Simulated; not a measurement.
# Hf2Si: symmetry broken, then relaxed

The task, for Hf2Si: relax the cell, break the symmetry and see whether a relaxation comes back and disturb the structure and relax it again.

Program: an electronic-structure code. Level of theory: DFT LDA, scalar-relativistic, plane waves, PAW. These are calculated values, not measurements.

### 1 Starting point

Symmetry: I4/mcm, No. 140, tetragonal system. The conventional cell has a = 6.551 Å, b = 6.551 Å, c = 5.166 Å, α = 90.00°, β = 90.00°, γ = 90.00°. Hf (site symmetry m2m) has 4 Si at 2.79 Å and 3 Hf at 2.90 to 3.11 Å as nearest neighbours. Si (site symmetry 422) has 2 Si at 2.58 Å and 8 Hf at 2.79 Å as nearest neighbours.

Structure file:

```
Hf Si
1.0
    -3.27535    3.27535    2.58282
     3.27535   -3.27535    2.58282
     3.27535    3.27535   -2.58282
Hf Si
4 2
Cartesian
  1.0251 2.2503 2.5828
  2.2503 -1.0251 2.5828
  2.2503 1.0251 0.0000
  1.0251 4.3004 0.0000
  0.0000 0.0000 3.8742
  0.0000 0.0000 1.2914
```

Source of the structure: the Materials Project (structure only).

### 2 Quick check of gap, pressure and forces

input.yaml

```yaml
crystal:
  lattice:
    - [-3.275352224, 3.275352224, 2.582823393]
    - [3.275352224, -3.275352224, 2.582823393]
    - [3.275352224, 3.275352224, -2.582823393]
  atoms:
    - { symbol: Hf, position: [0.84351362, 0.65648638, 0.5] }
    - { symbol: Hf, position: [0.34351362, 0.84351362, 0.18702724] }
    - { symbol: Hf, position: [0.15648638, 0.34351362, 0.5] }
    - { symbol: Hf, position: [0.65648638, 0.15648638, 0.81297276] }
    - { symbol: Si, position: [0.75, 0.75, 0.0] }
    - { symbol: Si, position: [0.25, 0.25, 0.0] }
basis:
  ecutwfc: 420
kpoints:
  mp_grid: { grid: [4, 4, 4] }
hamiltonian:
  xc: lda
scf:
  occupations: { method: gaussian, width: 0.1 }
output:
  forces: true
  stress: true
  eigenvalues: true
```

Started as:

```
$ dft run input.yaml --threads 2 --pin off --max-ram 5120MiB --backend cpu --events-out ev --progress --plain --runs-dir out
```

Output, shortened:

```text
Warning: RAYON_NUM_THREADS=2 ignored (pool sized by the plan → 2); use --threads N
[...]
Pseudopotentials: kind: paw
Pseudopotential: Hf, paw, valence charge 26, recommended cutoff 420 eV (normal), Hf.paw
Pseudopotential: Si, paw, valence charge 4, recommended cutoff 420 eV (normal), Si.paw
Functional definition: SPW92
[...]
Crystal: 6 atoms, lattice volume = 110.833 Å³
Basis set: ecut = 420 eV, 2153 PW (Γ)
Bands: 68, of which v1, the nominal top of the filled ones, is band 56 counted from 1 (55 counted from 0)
Symmetry: 16 space group operations
Space group: I4/mcm (ITA 140), of the structure as read, at distance tolerance 4.8e-5 Å
k-points: 13 of 64
[...]
SCF converged after 7 iterations
Free energy (F): -63129.405285 eV
[...]
E sigma→0 (E₀):  -63129.397390 eV
Entropy (-TS):   -0.015790 eV (-2.632 meV/atom)
Fermi energy:    17.969355 eV
[...]
--- Forces (eV/Å), atoms counted from 1 ---
  atom   1  Hf     0.05997067    -0.05997067     0.00000000
  atom   2  Hf    -0.05997067    -0.05997067    -0.00000000
  atom   3  Hf    -0.05997067     0.05997067    -0.00000000
  atom   4  Hf     0.05997067     0.05997067    -0.00000000
  atom   5  Si     0.00000000     0.00000000     0.00000000
  atom   6  Si    -0.00000000    -0.00000000     0.00000000
[...]
--- Stress (GPa, compression-positive) ---
       -6.930325       0.000000       0.000000
        0.000000      -6.930325       0.000000
       -0.000000      -0.000000      -5.137176
  P = ⅓ Tr σ = -6.3326 GPa (-63.326 kbar)
--- Band table (eV; the first three rows and the last of 13) ---
[...]
```

Run time: 2.8 s. Hardware: 2 threads of Arm Neoverse V2, shared host; peak memory 0.42 GiB.

The probe gives pressure -6.3 GPa, largest force 0.08 eV/Å, gap on this mesh none (metal). The gap decides the next run's mesh: 10×10×10 points.

(Part 1 of 4 ends here.)
